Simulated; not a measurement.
**GeH3− (triplet): one geometry, many settings at distance Ge1–H4 = 5.865 Å**

What do other methods and options give for GeH3− (triplet) at this geometry, and how long do they take?

Method: the settings change from run to run; program: unnamed code, Gaussian basis.

24 further runs of the same task are left out: 8 for a known fault of the program, 1 for a mislabelled method, 13 that didn't finish, 2 set aside as unsound or not needed.

## (1) The system

The geometry derives from a PBE0/def2-TZVPD stationary point (not a proven minimum). One bond is set to the value named and the two fragments are kept rigid. No spin-orbit coupling is included. The filled d shell of Ge may be among the frozen orbitals whatever the setting's name suggests; the logs give the count.

4 atoms, charge -1, spin multiplicity 3.

Atoms are counted from 1 here; the program's logs count them from 0.

Bond lengths: Ge1–H2 1.687 Å, Ge1–H3 1.687 Å. Angles: H2–Ge1–H3 120.0°.

## (2) BCCD(T) on ROHF/def2-mTZVP

Contents of in.yaml:

```yaml
crystal:
  periodic: [false, false, false]
  atoms:
    - {symbol: Ge, position_ang: [0.026493, 0.048953, 0.000178]}
    - {symbol: H, position_ang: [1.712398, 0.095440, -0.006322]}
    - {symbol: H, position_ang: [-0.856686, 1.485732, 0.012078]}
    - {symbol: H, position_ang: [-2.764986, -5.109101, -0.018600]}
basis:
  gaussian: {orbitals: def2-mTZVP}
total_charge: -1
magnetization: {spin_polarized: false, initial_magnetization: 2}
correlation: {method: bccd_t, electrons: outside_noble_gas}
scf: {omitted_lower_state_checks: [cluster_reference]}
```

On the command line:

```
> dft run in.yaml --threads 1 --pin off --events-out ev --progress --plain --max-ram 2393MiB
```

Standard output, cut to the lines that bear on the results:

```text
Functional definition: HF
  name "HF"
  cite "Fock, Z. Phys. 61, 126 (1930) doi:10.1007/BF01340294"
  parent pbe
[...]
449 factors; integrals over basis functions are off by at most 3.2e-4 eV
[...]
mean field -56516.99088504 eV, -2076.9611064329 hartree, gradient 1.1e-6 eV, S^2 2.000000; 5 other end points of the search recorded, 0 dependent functions left out
14 core orbitals not correlated: weight in the atoms' cores, before any rotation towards them, 1.000 or more for the frozen orbitals, at most 0.000 for the correlated occupied ones
reference -56516.99088504 eV, -2076.9611064329 hartree; 5, 3 occupied and 26, 28 virtual orbitals, 449 factors
second order -2.16606149 eV of doubles, -0.05138241 eV of singles
cycle   1  -2.65758385 eV  change   -4.4e-1 eV  update   6.1e-2
[...]
cycle  12  -2.85145598 eV  change   -4.7e-6 eV  update   5.5e-6
perturbative correction -0.07288913 eV, -0.0026786261 hartree
Total energy: -56519.91523015 eV, -2077.0685741336 hartree
Checks for a lower state left out: cluster_reference
```

Run time: 1.1 s. Hardware: 1 thread of Arm Neoverse V2, shared host.

From the report: correlation -2.9243 eV; largest double amplitude 0.07.

## (3) CASCI(6,6)/def2-mTZVP

Edit in.yaml of step 2 so:

```diff
@@ -11,3 +11,3 @@
 magnetization: {spin_polarized: false, initial_magnetization: 2}
-correlation: {method: bccd_t, electrons: outside_noble_gas}
-scf: {omitted_lower_state_checks: [cluster_reference]}
+correlation: {active_space: {window: {electrons: 6, orbitals: 6}, fixed_orbitals: true, states: [{multiplicity: 3, weights: [1, 1, 0.5, 1]}, {multiplicity: 5, weights: [1]}], root: 3}}
+scf: {lower_state_search: off}
```

The command is unchanged.

Standard output, cut to the lines that bear on the results:

```text
Functional definition: HF
  name "HF"
  cite "Fock, Z. Phys. 61, 126 (1930) doi:10.1007/BF01340294"
  parent pbe
[...]
683 factors; integrals over basis functions are off by at most 1.4e-7 eV
[...]
mean field -56516.99093893 eV, -2076.9611084135 hartree, gradient 1.3e-6 eV, S^2 2.000000; 0 other end points of the search recorded, 0 dependent functions left out
reference -56516.99093893 eV, -2076.9611084135 hartree; 19, 17 occupied and 26, 28 virtual orbitals, 683 factors
state -56517.24015475 eV, -2076.9702669259 hartree
state -56515.04514462 eV, -2076.8896017914 hartree
state -56513.74518155 eV, -2076.8418290296 hartree
state -56513.72423335 eV, -2076.8410591977 hartree
state -56513.70589249 eV, -2076.8403851832 hartree
Total energy: -56513.72423335 eV, -2076.8410591977 hartree
Checks for a lower state left out: stability, starts, cluster_reference, orbital_swaps, neighbouring_geometries, increment
```

Run time: 0.36 s. Hardware: 1 thread of Arm Neoverse V2, shared host.

From the report: 104 determinants; active occupations (of the averaged states) 1.98, 1.43, 1.01, 1.01, 0.56, 0.02.

## (4) NEVPT2(6,4)/def2-mTZVP

Edit in.yaml of step 3 so:

```diff
@@ -11,3 +11,4 @@
 magnetization: {spin_polarized: false, initial_magnetization: 2}
-correlation: {active_space: {window: {electrons: 6, orbitals: 6}, fixed_orbitals: true, states: [{multiplicity: 3, weights: [1, 1, 0.5, 1]}, {multiplicity: 5, weights: [1]}], root: 3}}
+correlation: {method: sc_nevpt2, electrons: outside_noble_gas, active_space: {window: {electrons: 6, orbitals: 4}, states: [{multiplicity: 3, weights: [1, 1]}], root: 1}}
+accuracy: high
 scf: {lower_state_search: off}
```

The command is unchanged.

Standard output, cut to the lines that bear on the results:

```text
Functional definition: HF
  name "HF"
  cite "Fock, Z. Phys. 61, 126 (1930) doi:10.1007/BF01340294"
  parent pbe
[...]
746 factors; integrals over basis functions are off by at most 4.7e-9 eV
[...]
mean field -56516.99093897 eV, -2076.9611084148 hartree, gradient 7.4e-8 eV, S^2 2.000000; 0 other end points of the search recorded, 0 dependent functions left out
reference -56516.99093897 eV, -2076.9611084148 hartree; 19, 17 occupied and 26, 28 virtual orbitals, 746 factors
state -56516.96306691 eV, -2076.9600841353 hartree
state -56514.93308064 eV, -2076.8854835161 hartree
state -56516.96306691 eV, -2076.9600841353 hartree; corrected -56519.03838229 eV, -2077.0363505690 hartree
state -56514.93308064 eV, -2076.8854835161 hartree; corrected -56517.13732951 eV, -2076.9664881679 hartree
WARN: 1 active orbitals are nearly empty or full. The corrections depend on them more than the energy does, and are more stable in an active space without them
Total energy: -56517.13732951 eV, -2076.9664881679 hartree
Checks for a lower state left out: stability, starts, cluster_reference, orbital_swaps, neighbouring_geometries, increment
```

Run time: 1.4 s. Hardware: 1 thread of Arm Neoverse V2, shared host.

The report marks this result as in doubt.

## (5) BCCD on UHF/6-31G

Contents of in.yaml:

```yaml
crystal:
  periodic: [false, false, false]
  atoms:
    - {symbol: Ge, position_ang: [0.026493, 0.048953, 0.000178]}
    - {symbol: H, position_ang: [1.712398, 0.095440, -0.006322]}
    - {symbol: H, position_ang: [-0.856686, 1.485732, 0.012078]}
    - {symbol: H, position_ang: [-2.764986, -5.109101, -0.018600]}
basis:
  gaussian: {orbitals: 6-31G}
total_charge: -1
magnetization: {spin_polarized: true, initial_magnetization: 2}
correlation: {method: bccd, electrons: all}
output: {forces: true}
```

Same command.

Standard output, cut to the lines that bear on the results:

```text
Functional definition: HF
  name "HF"
  cite "Fock, Z. Phys. 61, 126 (1930) doi:10.1007/BF01340294"
  parent pbe
[...]
349 factors; integrals over basis functions are off by at most 2.6e-4 eV
[...]
mean field -56507.79457565 eV, -2076.6231482965 hartree, gradient 3.5e-6 eV, S^2 2.008420; 3 other end points of the search recorded, 0 dependent functions left out
determinant -56507.79457565 eV, -2076.6231482965 hartree, with singles and doubles -56514.71201458 eV, -2076.8773594881 hartree
determinant -56506.03886656 eV, -2076.5586271773 hartree, with singles and doubles -56512.90828014 eV, -2076.8110734702 hartree
determinant -56505.17143164 eV, -2076.5267495320 hartree, with singles and doubles -56512.02661555 eV, -2076.7786728939 hartree
reference -56507.79457565 eV, -2076.6231482965 hartree; 19, 17 occupied and 16, 18 virtual orbitals, 349 factors
second order -6.98500457 eV of doubles, -0.00000000 eV of singles
cycle   1  -6.90885735 eV  change    8.6e-3 eV  update   3.3e-3
[...]
cycle  10  -6.90616241 eV  change    7.9e-7 eV  update   8.6e-7
[...]
Total energy: -56514.70073806 eV, -2076.8769450838 hartree
Atom 0 at     0.026493     0.048953     0.000178 Å, force    -0.779824    -1.440948    -0.005246 eV/Å
Atom 1 at     1.712398     0.095440    -0.006322 Å, force    -0.208514     1.043523     0.006904 eV/Å
Atom 2 at    -0.856686     1.485732     0.012078 Å, force     0.987671     0.396193    -0.001663 eV/Å
Atom 3 at    -2.764986    -5.109101    -0.018600 Å, force     0.000667     0.001232     0.000004 eV/Å
Dipole moment:     0.026189     0.048391     0.000176 e Å
```

It took 8 s on 1 thread of Arm Neoverse V2, shared host.

From the report: ⟨S²⟩ of the determinant 2.008 (pure triplet: 2.00); correlation -6.9062 eV; largest double amplitude 0.07.

## (6) HF/def2-SVP

Edit in.yaml of step 5 so:

```diff
@@ -8,6 +8,6 @@
 basis:
-  gaussian: {orbitals: 6-31G}
+  gaussian: {orbitals: def2-SVP}
 total_charge: -1
 magnetization: {spin_polarized: true, initial_magnetization: 2}
-correlation: {method: bccd, electrons: all}
-output: {forces: true}
+hamiltonian: {xc: hf}
+output: {forces: true, orbitals: {seedname: orbitals}}
```

The command is unchanged.

Standard output, cut to the lines that bear on the results:

```text
Functional definition: HF
  name "HF"
  cite "Fock, Z. Phys. 61, 126 (1930) doi:10.1007/BF01340294"
  parent pbe
[...]
469 factors; integrals over basis functions are off by at most 1.2e-3 eV
[...]
mean field -56509.99995826 eV, -2076.7041946124 hartree, gradient 1.0e-5 eV, S^2 2.015401; 0 other end points of the search recorded, 0 dependent functions left out
[...]
reference -56509.99995826 eV, -2076.7041946124 hartree; 19, 17 occupied and 28, 30 virtual orbitals, 469 factors
Total energy: -56509.99995826 eV, -2076.7041946124 hartree
Atom 0 at     0.026493     0.048953     0.000178 Å, force    -0.619972    -1.145574    -0.004171 eV/Å
Atom 1 at     1.712398     0.095440    -0.006322 Å, force    -0.713355     1.125453     0.009408 eV/Å
Atom 2 at    -0.856686     1.485732     0.012078 Å, force     1.332382     0.018377    -0.005244 eV/Å
Atom 3 at    -2.764986    -5.109101    -0.018600 Å, force     0.000944     0.001745     0.000006 eV/Å
Dipole moment:    -0.047992    -0.088679    -0.000323 e Å
```

It took 0.48 s on 1 thread of Arm Neoverse V2, shared host.

From the report: ⟨S²⟩ of the determinant 2.015 (pure triplet: 2.00).

## (7) CCSDT(Q)/B on UHF/STO-3G

Edit in.yaml of step 6 so:

```diff
@@ -8,6 +8,6 @@
 basis:
-  gaussian: {orbitals: def2-SVP}
+  gaussian: {orbitals: STO-3G}
 total_charge: -1
 magnetization: {spin_polarized: true, initial_magnetization: 2}
-hamiltonian: {xc: hf}
-output: {forces: true, orbitals: {seedname: orbitals}}
+correlation: {method: ccsdt_q_b, electrons: outside_noble_gas}
+output: {forces: true}
```

Same command.

Standard output, cut to the lines that bear on the results:

```text
Functional definition: HF
  name "HF"
  cite "Fock, Z. Phys. 61, 126 (1930) doi:10.1007/BF01340294"
  parent pbe
[...]
237 factors; integrals over basis functions are off by at most 3.6e-8 eV
[...]
mean field -55867.12094940 eV, -2053.0788267959 hartree, gradient 9.2e-6 eV, S^2 2.010167; 1 other end points of the search recorded, 0 dependent functions left out
determinant -55867.12094940 eV, -2053.0788267959 hartree, with singles and doubles -55868.34363879 eV, -2053.1237598021 hartree
determinant -55864.29319569 eV, -2052.9749087636 hartree, with singles and doubles -55865.39323440 eV, -2053.0153344406 hartree
14 core orbitals not correlated, not the lowest: weight in the atoms' cores, before any rotation towards them, 0.850 or more for the frozen orbitals, at most 0.144 for the correlated occupied ones
reference -55867.12094940 eV, -2053.0788267959 hartree; 5, 3 occupied and 2, 4 virtual orbitals, 237 factors
second order -0.76697983 eV of doubles, -0.00000000 eV of singles
cycle   1  -1.03720709 eV  change   -2.7e-1 eV  update   5.2e-2
[...]
cycle  11  -1.22699123 eV  change   -9.8e-9 eV  update   5.2e-7
perturbative correction 0.00030682 eV, 0.0000112753 hartree
[...]
Total energy: -55868.34763381 eV, -2053.1239066165 hartree
Atom 0 at     0.026493     0.048953     0.000178 Å, force    -0.528620    -0.976776    -0.003556 eV/Å
Atom 1 at     1.712398     0.095440    -0.006322 Å, force    -1.881138     1.649421     0.017144 eV/Å
Atom 2 at    -0.856686     1.485732     0.012078 Å, force     2.409756    -0.672649    -0.013588 eV/Å
Atom 3 at    -2.764986    -5.109101    -0.018600 Å, force     0.000002     0.000004     0.000000 eV/Å
Dipole moment:    -0.017592    -0.032506    -0.000118 e Å
```

Run time: 2.5 s. Hardware: 1 thread of Arm Neoverse V2, shared host.

From the report: ⟨S²⟩ of the determinant 2.010 (pure triplet: 2.00); correlation -1.2267 eV; T1 0.009; largest double amplitude 0.07.

## (8) CISD/def2-SVP

Contents of in.yaml:

```yaml
crystal:
  periodic: [false, false, false]
  atoms:
    - {symbol: Ge, position_ang: [0.026493, 0.048953, 0.000178]}
    - {symbol: H, position_ang: [1.712398, 0.095440, -0.006322]}
    - {symbol: H, position_ang: [-0.856686, 1.485732, 0.012078]}
    - {symbol: H, position_ang: [-2.764986, -5.109101, -0.018600]}
basis:
  gaussian: {orbitals: def2-SVP}
total_charge: -1
magnetization: {spin_polarized: false, initial_magnetization: 2}
correlation: {active_space: {ras: {orbitals: [3, 2, 28], electrons: 8, max_holes: 2, max_particles: 2}, fixed_orbitals: true}}
accuracy: high
```

The command is unchanged.

Standard output:

```text
Functional definition: HF
  name "HF"
  cite "Fock, Z. Phys. 61, 126 (1930) doi:10.1007/BF01340294"
  parent pbe
  exchange = exact_x
  correlation = 0
803 factors; integrals over basis functions are off by at most 3.9e-9 eV
mean field evaluation 1: about -56506.3963 eV, gradient 1.7e1 eV
mean field evaluation 2: about -56506.4048 eV, gradient 1.7e1 eV
mean field evaluation 4: about -56509.3787 eV, gradient 7.6e0 eV
mean field evaluation 8: about -56509.3786 eV, gradient 7.6e0 eV
mean field evaluation 16: about -56509.8988 eV, gradient 6.3e-9 eV
mean field evaluation 32: about -56509.8985 eV, gradient 8.7e-2 eV
mean field evaluation 64: about -56509.2739 eV, gradient 8.9e0 eV
mean field -56509.89881022 eV, -2076.7004774903 hartree, gradient 4.9e-8 eV, S^2 2.000000; 4 other end points of the search recorded, 0 dependent functions left out
reference -56509.89881022 eV, -2076.7004774903 hartree; 19, 17 occupied and 28, 30 virtual orbitals, 803 factors
state -56513.01524637 eV, -2076.8150044065 hartree
Total energy: -56513.01524637 eV, -2076.8150044065 hartree
```

It took 1.4 s on 1 thread of Arm Neoverse V2, shared host.

From the report: 16,996 determinants.

## (9) BCCD(T) on UHF/def2-TZVP

Contents of in.yaml:

```yaml
crystal:
  periodic: [false, false, false]
  atoms:
    - {symbol: Ge, position_ang: [0.026493, 0.048953, 0.000178]}
    - {symbol: H, position_ang: [1.712398, 0.095440, -0.006322]}
    - {symbol: H, position_ang: [-0.856686, 1.485732, 0.012078]}
    - {symbol: H, position_ang: [-2.764986, -5.109101, -0.018600]}
basis:
  gaussian: {orbitals: def2-TZVP, fitting: {mean_field: def2-universal-jkfit}}
total_charge: -1
magnetization: {spin_polarized: true, initial_magnetization: 2}
correlation: {method: bccd_t, electrons: outside_noble_gas}
accuracy: high
```

The command is unchanged.

Standard output, cut to the lines that bear on the results:

```text
Functional definition: HF
  name "HF"
  cite "Fock, Z. Phys. 61, 126 (1930) doi:10.1007/BF01340294"
  parent pbe
[...]
320 factors; integrals over basis functions are off by at most 1.5e0 eV
[...]
mean field -56517.26958610 eV, -2076.9713485079 hartree, gradient 1.8e-8 eV, S^2 2.021474; 5 other end points of the search recorded, 0 dependent functions left out
determinant -56517.26958610 eV, -2076.9713485079 hartree, with singles and doubles -56520.96746032 eV, -2077.1072428790 hartree
determinant -56515.32776772 eV, -2076.8999879988 hartree, with singles and doubles -56519.10940401 eV, -2077.0389605690 hartree
determinant -56514.33533301 eV, -2076.8635166959 hartree, with singles and doubles -56517.54839682 eV, -2076.9815946130 hartree
determinant -56513.98447359 eV, -2076.8506228500 hartree, with singles and doubles -56517.80177278 eV, -2076.9909060076 hartree
14 core orbitals not correlated: weight in the atoms' cores, before any rotation towards them, 1.000 or more for the frozen orbitals, at most 0.000 for the correlated occupied ones
reference -56517.26958610 eV, -2076.9713485079 hartree; 5, 3 occupied and 47, 49 virtual orbitals, 320 factors
second order -2.94045696 eV of doubles, -0.00000000 eV of singles
cycle   1  -3.65224351 eV  change   -1.8e-1 eV  update   1.7e-2
[...]
cycle  25  -3.65661085 eV  change   1.0e-10 eV  update  7.5e-10
perturbative correction -0.12397590 eV, -0.0045560304 hartree
Total energy: -56521.05017285 eV, -2077.1102825084 hartree
```

Wall time 12 s (1 thread of Arm Neoverse V2, shared host).

From the report: ⟨S²⟩ of the determinant 2.021 (pure triplet: 2.00); correlation -3.7806 eV; largest double amplitude 0.06.

## (10) BCCD on UHF/cc-pVDZ

Edit in.yaml of step 9 so:

```diff
@@ -8,6 +8,6 @@
 basis:
-  gaussian: {orbitals: def2-TZVP, fitting: {mean_field: def2-universal-jkfit}}
+  gaussian: {orbitals: cc-pVDZ}
 total_charge: -1
 magnetization: {spin_polarized: true, initial_magnetization: 2}
-correlation: {method: bccd_t, electrons: outside_noble_gas}
-accuracy: high
+correlation: {method: bccd, electrons: all}
+output: {forces: true}
```

Same command.

Standard output, cut to the lines that bear on the results:

```text
Functional definition: HF
  name "HF"
  cite "Fock, Z. Phys. 61, 126 (1930) doi:10.1007/BF01340294"
  parent pbe
[...]
459 factors; integrals over basis functions are off by at most 6.5e-4 eV
[...]
mean field -56516.31953816 eV, -2076.9364348899 hartree, gradient 1.4e-6 eV, S^2 2.014555; 4 other end points of the search recorded, 0 dependent functions left out
determinant -56516.31953816 eV, -2076.9364348899 hartree, with singles and doubles -56520.19343336 eV, -2077.0787979131 hartree
determinant -56514.44686093 eV, -2076.8676152711 hartree, with singles and doubles -56518.22265560 eV, -2077.0063731659 hartree
determinant -56514.37622071 eV, -2076.8650192909 hartree, with singles and doubles -56518.25333561 eV, -2077.0075006354 hartree
determinant -56513.22086465 eV, -2076.8225607391 hartree, with singles and doubles -56516.88101760 eV, -2076.9570688788 hartree
reference -56516.31953816 eV, -2076.9364348899 hartree; 19, 17 occupied and 23, 25 virtual orbitals, 459 factors
second order -3.22085620 eV of doubles, -0.00000000 eV of singles
cycle   1  -3.86742785 eV  change    6.5e-3 eV  update   2.9e-3
[...]
cycle  11  -3.86654736 eV  change   -1.5e-7 eV  update   5.5e-7
[...]
Total energy: -56520.18608552 eV, -2077.0785278846 hartree
Atom 0 at     0.026493     0.048953     0.000178 Å, force    -0.613342    -1.133323    -0.004126 eV/Å
Atom 1 at     1.712398     0.095440    -0.006322 Å, force    -0.573104     1.041377     0.008356 eV/Å
Atom 2 at    -0.856686     1.485732     0.012078 Å, force     1.185286     0.089803    -0.004238 eV/Å
Atom 3 at    -2.764986    -5.109101    -0.018600 Å, force     0.001160     0.002144     0.000008 eV/Å
Dipole moment:    -0.070063    -0.129461    -0.000471 e Å
```

It took 16 s on 1 thread of Arm Neoverse V2, shared host; peak memory 0.28 GiB.

From the report: ⟨S²⟩ of the determinant 2.015 (pure triplet: 2.00); correlation -3.8665 eV; largest double amplitude 0.07.

## (11) The runs in one table

 † marks a result that the program doubts.

| level | correlated | functions | energy (eV) | time |
| --- | --- | --- | --- | --- |
| BCCD(T) on ROHF/def2-mTZVP | outside noble gas | 45 | -56519.9152 | 1.1 s |
| CASCI(6,6)/def2-mTZVP (excited root 3 of an average) |  | 45 | -56513.7242 | 0.36 s |
| NEVPT2(6,4)/def2-mTZVP (excited root 1 of an average) † | outside noble gas | 45 | -56517.1373 | 1.4 s |
| BCCD on UHF/6-31G | all | 35 | -56514.7007 | 8 s |
| HF/def2-SVP |  | 47 | -56510.0000 | 0.48 s |
| CCSDT(Q)/B on UHF/STO-3G | outside noble gas | 21 | -55868.3476 | 2.5 s |
| CISD/def2-SVP | outside noble gas | 47 | -56513.0152 | 1.4 s |
| BCCD(T) on UHF/def2-TZVP | outside noble gas | 66 | -56521.0502 | 12 s |
| BCCD on UHF/cc-pVDZ | all | 42 | -56520.1861 | 16 s |

## (12) What came out

```
quantity                                                         value
    runs                                                             9
quickest  CASCI(6,6)/def2-mTZVP (excited root 3 of an average), 0.36 s
 slowest                                     BCCD on UHF/cc-pVDZ, 16 s
```

In words: Total energies in different bases, with other cores or another treatment of relativity can't be set against each other. BCCD on UHF/cc-pVDZ took 43 times as long as CASCI(6,6)/def2-mTZVP (excited root 3 of an average); the jobs differ in more than the method.
